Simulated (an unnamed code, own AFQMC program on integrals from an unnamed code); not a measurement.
# TiSiH₂+ (sextet): quantum Monte Carlo beside coupled cluster, def2-TZVP

How near does AFQMC come to the top of the ladder for TiSiH₂+ (sextet)?

Computed with the unnamed code, Gaussian basis, and an in-house AFQMC program on its integrals; all values are calculated. Level: def2-TZVP, frozen cores.

Plan: PBE (unrestricted); CCSD(T) on UHF; r2SCAN (unrestricted); PBE0 (unrestricted); B3LYP (unrestricted); CCSDT(Q) on UHF; wB97M-V (unrestricted); B2PLYP (unrestricted); Phaseless AFQMC, CISD trial on UHF; Phaseless AFQMC, single-determinant trial on UHF.

4 further runs of the same task are left out: 4 that didn't finish.

### 1 The geometry

The geometry is a PBE0/def2-TZVP stationary point (not a proven minimum) of the parent state, kept for this charge and spin.

4 atoms, charge 1, spin multiplicity 6.

Atoms are counted from 1 here; the program's logs count them from 0.

Bond lengths: Ti1–Si2 2.493 Å, Ti1–H3 1.742 Å, Ti1–H4 1.742 Å. Angles: Si2–Ti1–H3 118.7°, Si2–Ti1–H4 118.7°, H3–Ti1–H4 122.5°.

### 2 PBE (unrestricted)

Contents of in.yaml:

```yaml
crystal:
  periodic: [false, false, false]
  atoms:
    - {symbol: Ti, position_ang: [0.000000, 0.000000, 0.876466]}
    - {symbol: Si, position_ang: [0.000000, 0.000000, -1.616810]}
    - {symbol: H, position_ang: [0.000000, 1.527869, 1.713949]}
    - {symbol: H, position_ang: [0.000000, -1.527869, 1.713949]}
basis:
  gaussian: {orbitals: def2-TZVP}
total_charge: 1
magnetization: {spin_polarized: true, initial_magnetization: 5}
hamiltonian: {xc: {name: PBE}}
output: {orbitals: {seedname: orbitals}}
```

The run is started by

```console
$ dft run in.yaml --threads 1 --pin off --events-out ev --progress --plain --max-ram 5632MiB --backend cpu
```

What it wrote:

```text
Functional definition: PBE
  name "PBE"
  cite "Perdew, Burke & Ernzerhof, Phys. Rev. Lett. 77, 3865 (1996) doi:10.1103/PhysRevLett.77.3865"
  parent pbe
  parameter kappa = 0.804
  parameter beta = 0.06672455060314922
  exchange = pbe_x(kappa = kappa, mu = beta*pi^2/3)
  correlation = pbe_c(beta = beta)
753 factors; their error is unknown
mean field evaluation 1: about -30940.0533 eV, gradient 1.2e2 eV
mean field evaluation 2: about -30341.0349 eV, gradient 3.2e2 eV
mean field evaluation 4: about -30999.3541 eV, gradient 1.7e1 eV
mean field evaluation 8: about -31001.2943 eV, gradient 3.8e0 eV
mean field evaluation 16: about -31001.3853 eV, gradient 2.1e-3 eV
mean field evaluation 32: about -30996.6706 eV, gradient 1.6e1 eV
mean field evaluation 64: about -31001.1927 eV, gradient 1.1e-4 eV
mean field evaluation 96: about -30999.2370 eV, gradient 1.3e1 eV
mean field evaluation 128: about -30998.9775 eV, gradient 2.6e0 eV
mean field evaluation 160: about -31001.1927 eV, gradient 1.4e-2 eV
mean field -31001.38532515 eV, -1139.2798972055 hartree, gradient 1.1e-6 eV, S^2 8.752844; 15 other end points of the search recorded, 0 dependent functions left out
reference -31001.38537193 eV, -1139.2798989245 hartree; 21, 16 occupied and 73, 78 virtual orbitals, 753 factors
Total energy: -31001.38537193 eV, -1139.2798989245 hartree
```

Run time: 25 s. Hardware: 1 thread of AMD EPYC 7R13 (Zen 3), shared host; peak memory 1.7 GiB.

From the report: ⟨S²⟩ of the determinant 8.753 (pure sextet: 8.75).

### 3 CCSD(T) on UHF

in.yaml: that of step 2 with these lines changed.

```diff
@@ -11,3 +11,2 @@
 magnetization: {spin_polarized: true, initial_magnetization: 5}
-hamiltonian: {xc: {name: PBE}}
-output: {orbitals: {seedname: orbitals}}
+correlation: {method: ccsd_t, electrons: outside_noble_gas, hamiltonian_folder: ham}
```

The run is started by

```console
$ dft run in.yaml --threads 1 --pin off --events-out ev --progress --plain --max-ram 16896MiB --backend cuda --devices 0, --max-vram 18GiB
```

What it wrote (excerpt; [...] marks lines left out):

```text
Functional definition: HF
  name "HF"
  cite "Fock, Z. Phys. 61, 126 (1930) doi:10.1007/BF01340294"
  parent pbe
[...]
716 factors; integrals over basis functions are off by at most 9.7e-4 eV
[...]
mean field -30968.70210664 eV, -1138.0788110789 hartree, gradient 2.0e-7 eV, S^2 8.776782; 25 other end points of the search recorded, 0 dependent functions left out
determinant -30968.70210664 eV, -1138.0788110789 hartree, with singles and doubles -30973.00397999 eV, -1138.2369020086 hartree
determinant -30968.69273534 eV, -1138.0784666900 hartree, with singles and doubles -30973.04359451 eV, -1138.2383578153 hartree
determinant -30968.49103756 eV, -1138.0710544331 hartree, with singles and doubles -30972.80969043 eV, -1138.2297619990 hartree
determinant -30968.31286059 eV, -1138.0645065504 hartree, with singles and doubles -30973.03668979 eV, -1138.2381040715 hartree
[...]
determinant -30968.31286059 eV, -1138.0645065504 hartree, with singles and doubles -30973.05643913 eV, -1138.2388298462 hartree
determinant -30968.13324461 eV, -1138.0579057849 hartree, with singles and doubles -30972.91332304 eV, -1138.2335704271 hartree
determinant -30967.65555394 eV, -1138.0403509766 hartree, with singles and doubles -30972.90420320 eV, -1138.2332352792 hartree
14 core orbitals not correlated: weight in the atoms' cores, before any rotation towards them, 0.998 or more for the frozen orbitals, at most 0.001 for the correlated occupied ones
reference -30968.69273534 eV, -1138.0784666900 hartree; 7, 2 occupied and 73, 78 virtual orbitals, 716 factors
second order -3.08703699 eV of doubles, -0.00000000 eV of singles
cycle   1  -4.41643282 eV  change   -2.5e-6 eV  update   4.6e-6
[...]
cycle   4  -4.41644305 eV  change   -1.9e-6 eV  update   1.8e-6
perturbative correction -0.31191641 eV, -0.0114627165 hartree
Total energy: -30973.42109480 eV, -1138.2522306950 hartree
```

Run time: 59 s. Hardware: 1 × NVIDIA H100 80GB HBM3 with 1 thread of AMD EPYC 7R13 (Zen 3), shared host; peak host memory 1.7 GiB.

From the report: ⟨S²⟩ of the determinant 8.777 (pure sextet: 8.75); correlation -4.7284 eV; T1 0.115; largest double amplitude 0.10.

This run also writes the integrals to the folder ham.

### 4 r2SCAN (unrestricted)

in.yaml: that of step 3 with these lines changed.

```diff
@@ -11,2 +11,2 @@
 magnetization: {spin_polarized: true, initial_magnetization: 5}
-correlation: {method: ccsd_t, electrons: outside_noble_gas, hamiltonian_folder: ham}
+hamiltonian: {xc: {name: r2SCAN}}
```

The run is started by

```console
$ dft run in.yaml --threads 1 --pin off --events-out ev --progress --plain --max-ram 5632MiB --backend cpu
```

What it wrote (excerpt; [...] marks lines left out):

```text
Functional definition: r2SCAN
  name "r2SCAN"
  cite "Furness, Kaplan, Ning, Perdew & Sun, J. Phys. Chem. Lett. 11, 8208 (2020) doi:10.1021/acs.jpclett.0c02405"
  cite "Furness, Kaplan, Ning, Perdew & Sun, J. Phys. Chem. Lett. 11, 9248 (2020) doi:10.1021/acs.jpclett.0c03077"
  parent r2scan
[...]
753 factors; their error is unknown
[...]
mean field -31009.79441545 eV, -1139.5889255742 hartree, gradient 1.4e-6 eV, S^2 8.759519; 20 other end points of the search recorded, 0 dependent functions left out
reference -31009.79443241 eV, -1139.5889261975 hartree; 21, 16 occupied and 73, 78 virtual orbitals, 753 factors
Total energy: -31009.79443241 eV, -1139.5889261975 hartree
```

Run time: 76 s. Hardware: 1 thread of AMD EPYC 7R13 (Zen 3), shared host; peak memory 1.7 GiB.

From the report: ⟨S²⟩ of the determinant 8.760 (pure sextet: 8.75).

### 5 PBE0 (unrestricted)

in.yaml: that of step 4 with these lines changed.

```diff
@@ -11,2 +11,3 @@
 magnetization: {spin_polarized: true, initial_magnetization: 5}
-hamiltonian: {xc: {name: r2SCAN}}
+hamiltonian: {xc: {name: PBE0}}
+output: {orbitals: {seedname: orbitals}}
```

Same command.

What it wrote (excerpt; [...] marks lines left out):

```text
Functional definition: PBE0
  name "PBE0"
  cite "Adamo & Barone, J. Chem. Phys. 110, 6158 (1999) doi:10.1063/1.478522"
  cite "Perdew, Burke & Ernzerhof, Phys. Rev. Lett. 77, 3865 (1996) doi:10.1103/PhysRevLett.77.3865"
  parent pbe
[...]
822 factors; their error is unknown
[...]
mean field -31002.33033620 eV, -1139.3146257211 hartree, gradient 6.7e-6 eV, S^2 8.759026; 7 other end points of the search recorded, 0 dependent functions left out
reference -31002.33037033 eV, -1139.3146269753 hartree; 21, 16 occupied and 73, 78 virtual orbitals, 822 factors
Total energy: -31002.33037033 eV, -1139.3146269753 hartree
```

Wall time 19 s (1 thread of AMD EPYC 7R13 (Zen 3), shared host); peak memory 1.7 GiB.

From the report: ⟨S²⟩ of the determinant 8.759 (pure sextet: 8.75).

### 6 B3LYP (unrestricted)

in.yaml: that of step 5 with these lines changed.

```diff
@@ -11,3 +11,2 @@
 magnetization: {spin_polarized: true, initial_magnetization: 5}
-hamiltonian: {xc: {name: PBE0}}
-output: {orbitals: {seedname: orbitals}}
+hamiltonian: {xc: {name: B3LYP}}
```

Launched as before.

What it wrote (excerpt; [...] marks lines left out):

```text
Functional definition: B3LYP
  name "B3LYP"
  cite "Stephens, Devlin, Chabalowski & Frisch, J. Phys. Chem. 98, 11623 (1994) doi:10.1021/j100096a001"
  cite "Becke, Phys. Rev. A 38, 3098 (1988) doi:10.1103/PhysRevA.38.3098"
  cite "Lee, Yang & Parr, Phys. Rev. B 37, 785 (1988) doi:10.1103/PhysRevB.37.785"
  cite "Vosko, Wilk & Nusair, Can. J. Phys. 58, 1200 (1980) doi:10.1139/p80-159"
[...]
812 factors; their error is unknown
[...]
mean field -31012.30110950 eV, -1139.6810448816 hartree, gradient 7.7e-6 eV, S^2 8.759100; 8 other end points of the search recorded, 0 dependent functions left out
reference -31012.30134542 eV, -1139.6810535514 hartree; 21, 16 occupied and 73, 78 virtual orbitals, 812 factors
Total energy: -31012.30134542 eV, -1139.6810535514 hartree
```

Run time: 19 s. Hardware: 1 thread of AMD EPYC 7R13 (Zen 3), shared host; peak memory 1.7 GiB.

From the report: ⟨S²⟩ of the determinant 8.759 (pure sextet: 8.75).

### 7 CCSDT(Q) on UHF

in.yaml: that of step 6 with these lines changed.

```diff
@@ -11,2 +11,2 @@
 magnetization: {spin_polarized: true, initial_magnetization: 5}
-hamiltonian: {xc: {name: B3LYP}}
+correlation: {method: ccsdt_q, electrons: outside_noble_gas}
```

The run is started by

```console
$ dft run in.yaml --threads 1 --pin off --events-out ev --progress --plain --max-ram 16896MiB --backend cuda --devices 0, --max-vram 18GiB
```

What it wrote (excerpt; [...] marks lines left out):

```text
Functional definition: HF
  name "HF"
  cite "Fock, Z. Phys. 61, 126 (1930) doi:10.1007/BF01340294"
  parent pbe
[...]
1337 factors; integrals over basis functions are off by at most 2.1e-7 eV
[...]
mean field -30968.70212628 eV, -1138.0788118006 hartree, gradient 2.8e-6 eV, S^2 8.776782; 27 other end points of the search recorded, 0 dependent functions left out
determinant -30968.70212628 eV, -1138.0788118006 hartree, with singles and doubles -30973.00462133 eV, -1138.2369255772 hartree
determinant -30968.48358086 eV, -1138.0707804044 hartree, with singles and doubles -30973.15202201 eV, -1138.2423424525 hartree
determinant -30968.31288216 eV, -1138.0645073429 hartree, with singles and doubles -30973.01918074 eV, -1138.2374606258 hartree
determinant -30968.30750591 eV, -1138.0643097694 hartree, with singles and doubles -30972.21474452 eV, -1138.2078981400 hartree
[...]
determinant -30968.31288216 eV, -1138.0645073429 hartree, with singles and doubles -30973.05645271 eV, -1138.2388303453 hartree
determinant -30968.13326118 eV, -1138.0579063938 hartree, with singles and doubles -30972.91333188 eV, -1138.2335707519 hartree
determinant -30967.65557384 eV, -1138.0403517076 hartree, with singles and doubles -30972.90421493 eV, -1138.2332357101 hartree
[...]
14 core orbitals not correlated: weight in the atoms' cores, before any rotation towards them, 0.999 or more for the frozen orbitals, at most 0.001 for the correlated occupied ones
reference -30968.48358086 eV, -1138.0707804044 hartree; 7, 2 occupied and 73, 78 virtual orbitals, 1337 factors
second order -3.24571620 eV of doubles, -0.00000000 eV of singles
cycle   1  -3.59824818 eV  change   -8.7e-1 eV  update   9.8e-2
[...]
cycle  41  -5.15421035 eV  change   -5.9e-8 eV  update   2.4e-7
perturbative correction -0.05583910 eV, -0.0020520492 hartree
WARN: these amplitudes may be one of several solutions (largest doubles amplitude 0.23, level shift 4.47 eV)
Total energy: -30973.69363031 eV, -1138.2622461905 hartree
```

Wall time 84 s (1 × NVIDIA H100 80GB HBM3 with 1 thread of AMD EPYC 7R13 (Zen 3), shared host); peak host memory 1.7 GiB.

From the report: ⟨S²⟩ of the determinant 8.825 (pure sextet: 8.75); correlation -5.2100 eV; T1 0.128; largest double amplitude 0.23. The report flags that the cluster equations may have other roots.

[end of part 1 of 2]
